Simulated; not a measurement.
# BFGeH4: Born-Oppenheimer dynamics

Aim: follow BFGeH4 for 30 steps with a Langevin thermostat (300 K) and see how far bonds stretch and how energy moves between motion and potential.

Method: r2SCAN/def2-SVP; program: unnamed code, Gaussian basis.

### Step 1. Structure used throughout

The geometry comes from an earlier relaxation with PBE0-D4 in a triple-zeta def2 set; it is a stationary point, not always the lowest conformer.

SMILES `[BH2][GeH2][F]`, 7 atoms, charge 0, spin multiplicity 1.

Atoms are counted from 1 here; the program's logs count them from 0.

Bond lengths: B1–Ge2 2.052 Å, B1–H4 1.192 Å, B1–H5 1.194 Å, Ge2–F3 1.751 Å, Ge2–H6 1.541 Å, Ge2–H7 1.541 Å. Angles: Ge2–B1–H4 121.6°, Ge2–B1–H5 119.1°, H4–B1–H5 119.3°, B1–Ge2–F3 110.0°, B1–Ge2–H6 113.4°, B1–Ge2–H7 113.4°, F3–Ge2–H6 105.0°, F3–Ge2–H7 105.0°, H6–Ge2–H7 109.3°.

### Step 2. Dynamics

Input file in.yaml:

```yaml
crystal:
  periodic: [false, false, false]
  atoms:
    - {symbol: B, position_ang: [-0.983242, 0.233917, -0.747354]}
    - {symbol: Ge, position_ang: [0.647462, -0.089788, 0.455115]}
    - {symbol: F, position_ang: [0.756791, -1.787222, 0.871424]}
    - {symbol: H, position_ang: [-1.705845, -0.655847, -1.073253]}
    - {symbol: H, position_ang: [-1.211676, 1.342359, -1.128946]}
    - {symbol: H, position_ang: [0.569202, 0.648055, 1.805838]}
    - {symbol: H, position_ang: [1.988507, 0.240526, -0.228624]}
basis:
  gaussian: {orbitals: def2-SVP}
hamiltonian: {xc: {name: r2SCAN}}
md: {timestep: 0.5 fs, n_steps: 30, ensemble: nvt_langevin, temperature: 300, initial_velocities: maxwell_boltzmann, friction: 0.01, seed: 673}
```

On the command line:

```console
$ dft run in.yaml --threads 2 --pin off --events-out ev --progress --plain --max-ram 4352MiB
```

The log of the run:

```text
Functional definition: r2SCAN
  name "r2SCAN"
  cite "Furness, Kaplan, Ning, Perdew & Sun, J. Phys. Chem. Lett. 11, 8208 (2020) doi:10.1021/acs.jpclett.0c02405"
  cite "Furness, Kaplan, Ning, Perdew & Sun, J. Phys. Chem. Lett. 11, 9248 (2020) doi:10.1021/acs.jpclett.0c03077"
  parent r2scan
  parameter k0 = 0.174
  parameter k1 = 0.065
  parameter a1 = 4.9479
  exchange = r2scan_x(k0 = k0, k1 = k1, a1 = a1)
  correlation = r2scan_c
885 factors; their error is unknown
mean field evaluation 1: about -59962.2909 eV, gradient 3.6e1 eV
mean field evaluation 2: about -59957.0524 eV, gradient 6.9e1 eV
mean field evaluation 4: about -59964.4926 eV, gradient 2.6e0 eV
mean field evaluation 8: about -59964.5095 eV, gradient 2.2e-2 eV
mean field -59964.45956407 eV, -2203.6532436091 hartree, gradient 4.2e-5 eV, S^2 0.000000; 0 other end points of the search recorded, 0 dependent functions left out
the calculation of the forces begins
reference -59964.45957343 eV, -2203.6532439529 hartree; 25, 25 occupied and 55, 55 virtual orbitals, 885 factors
md step     0: t =     0.00 fs  T =   257.1 K  F+E_penalty+E_count = -59964.45956407 eV  E_kin = 0.232668 eV  (24 SCF iters)
these checks for a lower state are left out or cut short: starts, cluster_reference, orbital_swaps, neighbouring_geometries, increment
885 factors; their error is unknown
mean field evaluation 16: about -59964.5017 eV, gradient 7.1e-1 eV
mean field -59964.45776390 eV, -2203.6531774540 hartree, gradient 2.2e-5 eV, S^2 0.000000; 0 other end points of the search recorded, 0 dependent functions left out
the calculation of the forces begins
reference -59964.45777326 eV, -2203.6531777980 hartree; 25, 25 occupied and 55, 55 virtual orbitals, 885 factors
md step     1: t =     0.50 fs  T =   245.7 K  F+E_penalty+E_count = -59964.45776390 eV  E_kin = 0.222297 eV  (27 SCF iters)
these checks for a lower state are left out or cut short: starts, cluster_reference, orbital_swaps, neighbouring_geometries, increment
885 factors; their error is unknown
mean field -59964.44971861 eV, -2203.6528817952 hartree, gradient 2.2e-5 eV, S^2 0.000000; 0 other end points of the search recorded, 0 dependent functions left out
the calculation of the forces begins
reference -59964.44972798 eV, -2203.6528821393 hartree; 25, 25 occupied and 55, 55 virtual orbitals, 885 factors
md step     2: t =     1.00 fs  T =   230.5 K  F+E_penalty+E_count = -59964.44971861 eV  E_kin = 0.208583 eV  (27 SCF iters)
[... from here on, the SCF cycles and remarks between the steps are left out ...]
md step     3: t =     1.50 fs  T =   208.9 K  F+E_penalty+E_count = -59964.43661320 eV  E_kin = 0.189062 eV  (27 SCF iters)
md step     4: t =     2.00 fs  T =   202.3 K  F+E_penalty+E_count = -59964.42034830 eV  E_kin = 0.183019 eV  (27 SCF iters)
md step     5: t =     2.50 fs  T =   183.2 K  F+E_penalty+E_count = -59964.40382956 eV  E_kin = 0.165755 eV  (28 SCF iters)
md step     6: t =     3.00 fs  T =   176.6 K  F+E_penalty+E_count = -59964.38798981 eV  E_kin = 0.159816 eV  (28 SCF iters)
md step     7: t =     3.50 fs  T =   175.0 K  F+E_penalty+E_count = -59964.37299809 eV  E_kin = 0.158311 eV  (28 SCF iters)
md step     8: t =     4.00 fs  T =   164.1 K  F+E_penalty+E_count = -59964.36088851 eV  E_kin = 0.148510 eV  (28 SCF iters)
md step     9: t =     4.50 fs  T =   136.0 K  F+E_penalty+E_count = -59964.35331080 eV  E_kin = 0.123022 eV  (28 SCF iters)
md step    10: t =     5.00 fs  T =   136.9 K  F+E_penalty+E_count = -59964.34830176 eV  E_kin = 0.123828 eV  (29 SCF iters)
md step    11: t =     5.50 fs  T =   134.8 K  F+E_penalty+E_count = -59964.34517188 eV  E_kin = 0.121988 eV  (29 SCF iters)
md step    12: t =     6.00 fs  T =   136.6 K  F+E_penalty+E_count = -59964.34434876 eV  E_kin = 0.123557 eV  (28 SCF iters)
md step    13: t =     6.50 fs  T =   140.5 K  F+E_penalty+E_count = -59964.34414299 eV  E_kin = 0.127164 eV  (28 SCF iters)
md step    14: t =     7.00 fs  T =   125.8 K  F+E_penalty+E_count = -59964.34273719 eV  E_kin = 0.113795 eV  (28 SCF iters)
md step    15: t =     7.50 fs  T =   116.8 K  F+E_penalty+E_count = -59964.33985509 eV  E_kin = 0.105715 eV  (28 SCF iters)
md step    16: t =     8.00 fs  T =   115.5 K  F+E_penalty+E_count = -59964.33521202 eV  E_kin = 0.104550 eV  (28 SCF iters)
md step    17: t =     8.50 fs  T =   116.2 K  F+E_penalty+E_count = -59964.32768195 eV  E_kin = 0.105133 eV  (26 SCF iters)
md step    18: t =     9.00 fs  T =   107.8 K  F+E_penalty+E_count = -59964.31770551 eV  E_kin = 0.097508 eV  (28 SCF iters)
md step    19: t =     9.50 fs  T =    92.5 K  F+E_penalty+E_count = -59964.30771009 eV  E_kin = 0.083708 eV  (28 SCF iters)
md step    20: t =    10.00 fs  T =    88.8 K  F+E_penalty+E_count = -59964.29978691 eV  E_kin = 0.080383 eV  (28 SCF iters)
md step    21: t =    10.50 fs  T =    69.8 K  F+E_penalty+E_count = -59964.29555788 eV  E_kin = 0.063198 eV  (28 SCF iters)
md step    22: t =    11.00 fs  T =    71.5 K  F+E_penalty+E_count = -59964.29568292 eV  E_kin = 0.064714 eV  (28 SCF iters)
md step    23: t =    11.50 fs  T =    80.9 K  F+E_penalty+E_count = -59964.30049824 eV  E_kin = 0.073244 eV  (28 SCF iters)
md step    24: t =    12.00 fs  T =    79.6 K  F+E_penalty+E_count = -59964.30912525 eV  E_kin = 0.072061 eV  (28 SCF iters)
md step    25: t =    12.50 fs  T =    97.1 K  F+E_penalty+E_count = -59964.31999194 eV  E_kin = 0.087892 eV  (28 SCF iters)
md step    26: t =    13.00 fs  T =   110.6 K  F+E_penalty+E_count = -59964.33205486 eV  E_kin = 0.100105 eV  (28 SCF iters)
md step    27: t =    13.50 fs  T =   119.9 K  F+E_penalty+E_count = -59964.34323078 eV  E_kin = 0.108478 eV  (28 SCF iters)
md step    28: t =    14.00 fs  T =   143.2 K  F+E_penalty+E_count = -59964.35320052 eV  E_kin = 0.129577 eV  (28 SCF iters)
md step    29: t =    14.50 fs  T =   165.5 K  F+E_penalty+E_count = -59964.36117663 eV  E_kin = 0.149721 eV  (28 SCF iters)
these checks for a lower state are left out or cut short: starts, cluster_reference, orbital_swaps, neighbouring_geometries, increment
885 factors; their error is unknown
mean field -59964.36565901 eV, -2203.6497926619 hartree, gradient 2.3e-5 eV, S^2 0.000000; 0 other end points of the search recorded, 0 dependent functions left out
the calculation of the forces begins
reference -59964.36566835 eV, -2203.6497930052 hartree; 25, 25 occupied and 55, 55 virtual orbitals, 885 factors
885 factors; their error is unknown
mean field evaluation 256: about -59964.3657 eV, gradient 2.0e-4 eV
mean field -59964.36565901 eV, -2203.6497926619 hartree, gradient 2.3e-5 eV, S^2 0.000000; 1 other end points of the search recorded, 0 dependent functions left out
the calculation of the forces begins
reference -59964.36566835 eV, -2203.6497930052 hartree; 25, 25 occupied and 55, 55 virtual orbitals, 885 factors
md step    30: t =    15.00 fs  T =   169.0 K  F+E_penalty+E_count = -59964.36565901 eV  E_kin = 0.152869 eV  (26 SCF iters)
Total energy: -59964.36566835 eV, -2203.6497930052 hartree
Atom 0 at    -0.943505     0.209644    -0.706970 Å, force    -0.896069    -0.813622    -0.500635 eV/Å
Atom 1 at     0.648928    -0.099706     0.442174 Å, force     0.562827     0.676915     0.279008 eV/Å
Atom 2 at     0.723002    -1.774685     0.891549 Å, force     0.060763    -0.416829     0.345858 eV/Å
Atom 3 at    -1.688777    -0.713416    -1.047535 Å, force     0.385123     0.525537     0.163652 eV/Å
Atom 4 at    -1.225713     1.326744    -0.990457 Å, force    -0.122561     0.444246    -0.225314 eV/Å
Atom 5 at     0.506472     0.830634     1.681324 Å, force    -0.040367    -0.368451     0.126111 eV/Å
Atom 6 at     2.043521     0.237474    -0.100652 Å, force     0.050284    -0.047796    -0.188680 eV/Å
Dipole moment:    -0.094636     0.381246    -0.184913 e Å
```

Run time: 62 s. Hardware: 2 threads of Arm Neoverse V1, shared host.

### Step 3. Frames and traces

One row in 2; energies are counted from the first frame:

```tsv
time (fs)	T (K)	potential (meV)	Ge2–H7 (Å)
0.0	257	0.0	1.541
1.0	231	9.8	1.561
2.0	202	39.2	1.578
3.0	177	71.6	1.590
4.0	164	98.7	1.596
5.0	137	111.3	1.595
6.0	137	115.2	1.586
7.0	126	116.8	1.570
8.0	116	124.4	1.552
9.0	108	141.9	1.532
10.0	89	159.8	1.513
11.0	72	163.9	1.498
12.0	80	150.4	1.493
13.0	111	127.5	1.498
14.0	143	106.4	1.512
15.0	169	93.9	1.534
```

Positions (Å) and forces (eV/Å) at 15.0 fs:

```xyz
7

B    -0.944    0.210   -0.707   -0.896   -0.814   -0.501
Ge    0.649   -0.100    0.442    0.563    0.677    0.279
F     0.723   -1.775    0.892    0.061   -0.417    0.346
H    -1.689   -0.713   -1.048    0.385    0.526    0.164
H    -1.226    1.327   -0.990   -0.123    0.444   -0.225
H     0.506    0.831    1.681   -0.040   -0.368    0.126
H     2.044    0.237   -0.101    0.050   -0.048   -0.189
```

### Step 4. What came out

| quantity | value |
| --- | --- |
| length | 30 steps of 0.5 fs |
| temperature, first and last frame | 257, 169 K |
| temperature, second half | mean 109 K, from 70 to 169 K |
| swing of the potential | 164 meV |
| range of Ge2–H7 | 1.493 to 1.596 Å |

In words: From 257 K at the start the temperature swings between 70 and 257 K: with 7 atoms it has no steady value yet; starting near a minimum, about half of the kinetic energy flows into the potential. The first value differs from the one set because the log counts other degrees of freedom than the draw of velocities did. Ge2–H7 swings most, by 0.10 Å; no bond breaks. A run of 15 fs gives no averages.
